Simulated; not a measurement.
**InCl2(SiH3) (Cl2H3InSi): a spread of methods and bases**

How do the results and run time of InCl2(SiH3) (Cl2H3InSi) respond when the settings are drawn wide?

Method: the settings change from run to run; program: unnamed code, Gaussian basis.

2 further runs of the same task are left out: 2 set aside as unsound or not needed. Runs told in other sessions of the task aren't counted.

### 1 The relaxed structure

The geometry comes from an earlier relaxation with PBE0-D4/def2-SVP; it is a stationary point, not always the lowest conformer. In takes a core potential in def2 sets; no spin-orbit term is included.

7 atoms, charge 0, spin multiplicity 1.

Atoms are counted from 1 here; the program's logs count them from 0.

Bond lengths: In1–Cl2 2.351 Å, In1–Cl3 2.351 Å, In1–Si4 2.561 Å, Si4–H5 1.491 Å, Si4–H6 1.491 Å, Si4–H7 1.493 Å. Angles: Cl2–In1–Cl3 110.6°, Cl2–In1–Si4 124.6°, Cl3–In1–Si4 124.7°, In1–Si4–H5 109.3°, In1–Si4–H6 109.2°, In1–Si4–H7 107.5°, H5–Si4–H6 110.6°, H5–Si4–H7 110.1°, H6–Si4–H7 110.1°.

### 2 wB97X/def2-mTZVPP

Input file in.yaml:

```yaml
crystal:
  periodic: [false, false, false]
  atoms:
    - {symbol: In, position_ang: [0.639156, 1.115633, 0.012366]}
    - {symbol: Cl, position_ang: [2.981575, 1.311724, 0.037970]}
    - {symbol: Cl, position_ang: [-0.369132, 3.238536, -0.034599]}
    - {symbol: Si, position_ang: [-0.635428, -1.105726, 0.006865]}
    - {symbol: H, position_ang: [-1.962903, -0.913806, 0.657681]}
    - {symbol: H, position_ang: [0.163364, -2.131410, 0.736696]}
    - {symbol: H, position_ang: [-0.816632, -1.514951, -1.416990]}
basis:
  gaussian: {orbitals: def2-mTZVPP}
hamiltonian: {xc: {name: wB97X}}
scf: {omitted_lower_state_checks: [starts]}
output: {forces: true}
```

On the command line:

```sh
$ dft run in.yaml --threads 4 --pin off --events-out ev --progress --plain --max-ram 3916MiB
```

Log, cut to the lines that bear on the results:

```text
Functional definition: wB97X
  name "wB97X"
  cite "Chai & Head-Gordon, J. Chem. Phys. 128, 084106 (2008) doi:10.1063/1.2834918"
  cite "Becke, J. Chem. Phys. 107, 8554 (1997) doi:10.1063/1.475007"
[...]
  # The coefficients of nought are those of the uniform gas.
[...]
      + exact_x_lr(omega)
[...]
      + integral(e_c_pw_opposite_spin*poly(b97_u_opposite, 1, cos1, cos2, cos3, cos4))
[...]
1317 factors; integrals over basis functions are off by at most 1.2e-3 eV
357 factors; integrals over basis functions are off by at most 8.9e-6 eV
[...]
mean field -38150.25058524 eV, -1401.9958498389 hartree, gradient 1.1e-5 eV, S^2 0.000000; 0 other end points of the search recorded, 0 dependent functions left out
[...]
reference -38150.25053899 eV, -1401.9958481391 hartree; 36, 36 occupied and 96, 96 virtual orbitals, 1317 factors
Total energy: -38150.25053899 eV, -1401.9958481391 hartree
Atom 0 at     0.639156     1.115633     0.012366 Å, force     0.068530     0.120131     0.009784 eV/Å
Atom 1 at     2.981575     1.311724     0.037970 Å, force    -0.203316    -0.008996    -0.002994 eV/Å
Atom 2 at    -0.369132     3.238536    -0.034599 Å, force     0.094282    -0.180038     0.003468 eV/Å
Atom 3 at    -0.635428    -1.105726     0.006865 Å, force    -0.093345    -0.166767    -0.025385 eV/Å
Atom 4 at    -1.962903    -0.913806     0.657681 Å, force     0.223004    -0.014081    -0.102379 eV/Å
Atom 5 at     0.163364    -2.131410     0.736696 Å, force    -0.119790     0.180991    -0.115248 eV/Å
Atom 6 at    -0.816632    -1.514951    -1.416990 Å, force     0.030634     0.068760     0.232755 eV/Å
Dipole moment:    -0.437364    -0.759658     0.009497 e Å
Checks for a lower state left out: starts
```

It took 6 s on 4 threads of Arm Neoverse V1, shared host.

Largest force 0.246 eV/Å, dipole 4.21 D.

### 3 RPA/def2-SVP

This run has coordinates scaled by 0.96, a point charge of -1.00 e beside it, correlated electrons set to all.

Input file in.yaml:

```yaml
crystal:
  periodic: [false, false, false]
  atoms:
    - {symbol: In, position_ang: [0.613590, 1.071008, 0.011871]}
    - {symbol: Cl, position_ang: [2.862312, 1.259255, 0.036452]}
    - {symbol: Cl, position_ang: [-0.354367, 3.108994, -0.033215]}
    - {symbol: Si, position_ang: [-0.610010, -1.061497, 0.006590]}
    - {symbol: H, position_ang: [-1.884387, -0.877254, 0.631374]}
    - {symbol: H, position_ang: [0.156829, -2.046154, 0.707229]}
    - {symbol: H, position_ang: [-0.783966, -1.454353, -1.360310]}
basis:
  gaussian: {orbitals: def2-SVP, point_charges: [{charge: -1.00, position_ang: [5.757, 0.222, -0.656]}]}
hamiltonian: {xc: {name: PBE0}}
correlation: {method: rpa, electrons: all}
scf: {omitted_lower_state_checks: [starts]}
```

The command is unchanged.

Log, cut to the lines that bear on the results:

```text
Functional definition: PBE0
  name "PBE0"
  cite "Adamo & Barone, J. Chem. Phys. 110, 6158 (1999) doi:10.1063/1.478522"
  cite "Perdew, Burke & Ernzerhof, Phys. Rev. Lett. 77, 3865 (1996) doi:10.1103/PhysRevLett.77.3865"
  parent pbe
[...]
974 factors; integrals over basis functions are off by at most 1.2e-3 eV
[...]
mean field -38126.23098325 eV, -1401.1131457468 hartree, gradient 7.7e-6 eV, S^2 0.000000; 0 other end points of the search recorded, 0 dependent functions left out
reference -38057.29392641 eV, -1398.5797556352 hartree; 36, 36 occupied and 59, 59 virtual orbitals, 974 factors
Total energy: -38077.91687131 eV, -1399.3376348815 hartree
Checks for a lower state left out: starts
```

It took 2.4 s on 4 threads of Arm Neoverse V1, shared host.

### 4 wB97X-V/def2-SVP

This run has atoms shaken by 0.03 Å, the search for lower states set to light.

Input file in.yaml:

```yaml
crystal:
  periodic: [false, false, false]
  atoms:
    - {symbol: In, position_ang: [0.649838, 1.117501, 0.046161]}
    - {symbol: Cl, position_ang: [2.938872, 1.299360, 0.040936]}
    - {symbol: Cl, position_ang: [-0.330854, 3.240781, -0.045035]}
    - {symbol: Si, position_ang: [-0.625631, -1.102706, 0.029262]}
    - {symbol: H, position_ang: [-1.946736, -0.883500, 0.634528]}
    - {symbol: H, position_ang: [0.205263, -2.132609, 0.744431]}
    - {symbol: H, position_ang: [-0.824834, -1.522617, -1.456275]}
basis:
  gaussian: {orbitals: def2-SVP}
hamiltonian: {xc: {name: wB97X-V}}
scf: {lower_state_search: light}
```

The command is unchanged.

Log, cut to the lines that bear on the results:

```text
Functional definition: wB97X-V
  name "wB97X-V"
  cite "Mardirossian & Head-Gordon, Phys. Chem. Chem. Phys. 16, 9904 (2014) doi:10.1039/C3CP54374A"
  cite "Becke, J. Chem. Phys. 107, 8554 (1997) doi:10.1063/1.475007"
  cite "Vydrov & Van Voorhis, J. Chem. Phys. 133, 244103 (2010) doi:10.1063/1.3521275"
[...]
      + integral(e_c_pw_opposite_spin*poly(b97_u_opposite, cos0, cos1)) + vv10(b, c)
978 factors; integrals over basis functions are off by at most 1.1e-3 eV
280 factors; integrals over basis functions are off by at most 9.7e-6 eV
[...]
mean field -38132.57083612 eV, -1401.3461310425 hartree, gradient 2.0e-5 eV, S^2 0.000000; 0 other end points of the search recorded, 0 dependent functions left out
reference -38132.57083381 eV, -1401.3461309575 hartree; 36, 36 occupied and 59, 59 virtual orbitals, 978 factors
Total energy: -38132.57083381 eV, -1401.3461309575 hartree
```

Run time: 4.7 s. Hardware: 4 threads of Arm Neoverse V1, shared host.

### 5 B3LYP/def2-mTZVP

This run has atoms shaken by 0.08 Å, D3(BJ) with three-body dispersion, the search for lower states set to full.

Input file in.yaml:

```yaml
crystal:
  periodic: [false, false, false]
  atoms:
    - {symbol: In, position_ang: [0.662465, 1.046995, 0.015987]}
    - {symbol: Cl, position_ang: [3.039392, 1.227209, 0.078524]}
    - {symbol: Cl, position_ang: [-0.506612, 3.247841, 0.104073]}
    - {symbol: Si, position_ang: [-0.698117, -0.995278, -0.196121]}
    - {symbol: H, position_ang: [-1.915234, -0.885704, 0.604609]}
    - {symbol: H, position_ang: [0.211375, -2.065648, 0.850309]}
    - {symbol: H, position_ang: [-0.859149, -1.550948, -1.398013]}
basis:
  gaussian: {orbitals: def2-mTZVP}
hamiltonian: {xc: {name: B3LYP}, dispersion: d3bjatm}
scf: {lower_state_search: full}
```

Same command.

Log, cut to the lines that bear on the results:

```text
Functional definition: B3LYP
  name "B3LYP"
  cite "Stephens, Devlin, Chabalowski & Frisch, J. Phys. Chem. 98, 11623 (1994) doi:10.1021/j100096a001"
  cite "Becke, Phys. Rev. A 38, 3098 (1988) doi:10.1103/PhysRevA.38.3098"
  cite "Lee, Yang & Parr, Phys. Rev. B 37, 785 (1988) doi:10.1103/PhysRevB.37.785"
  cite "Vosko, Wilk & Nusair, Can. J. Phys. 58, 1200 (1980) doi:10.1139/p80-159"
[...]
1097 factors; integrals over basis functions are off by at most 6.2e-4 eV
[...]
mean field -38151.57816581 eV, -1402.0446375249 hartree, gradient 1.4e-5 eV, S^2 0.000000; 0 other end points of the search recorded, 0 dependent functions left out
reference -38151.57847795 eV, -1402.0446489961 hartree; 36, 36 occupied and 75, 75 virtual orbitals, 1097 factors
Total energy: -38151.93406798 eV, -1402.0577166887 hartree
```

Wall time 1.8 s (4 threads of Arm Neoverse V1, shared host).

### 6 All runs side by side

```csv
level,charge,multiplicity,geometry,functions,energy (eV),time
wB97X/def2-mTZVPP,0,1,relaxed,132,-38150.251,6 s
RPA/def2-SVP,0,1,"scaled, point charge",95,-38077.917,2.4 s
wB97X-V/def2-SVP,0,1,shaken,95,-38132.571,4.7 s
B3LYP/def2-mTZVP,0,1,shaken,111,-38151.934,1.8 s
```

### 7 Summary of results

```
quantity                    value
    runs                        4
quickest  B3LYP/def2-mTZVP, 1.8 s
 slowest   wB97X/def2-mTZVPP, 6 s
```

What this shows: The runs differ in state or geometry as well as level, so their energies can't be set against each other. wB97X/def2-mTZVPP took 3 times as long as B3LYP/def2-mTZVP. The jobs differ in tasks and options as well as level. At the PBE0-D4/def2-SVP geometry and in the same state, the sound runs without point charges leave forces up to 0.25 eV/Å (wB97X/def2-mTZVPP).
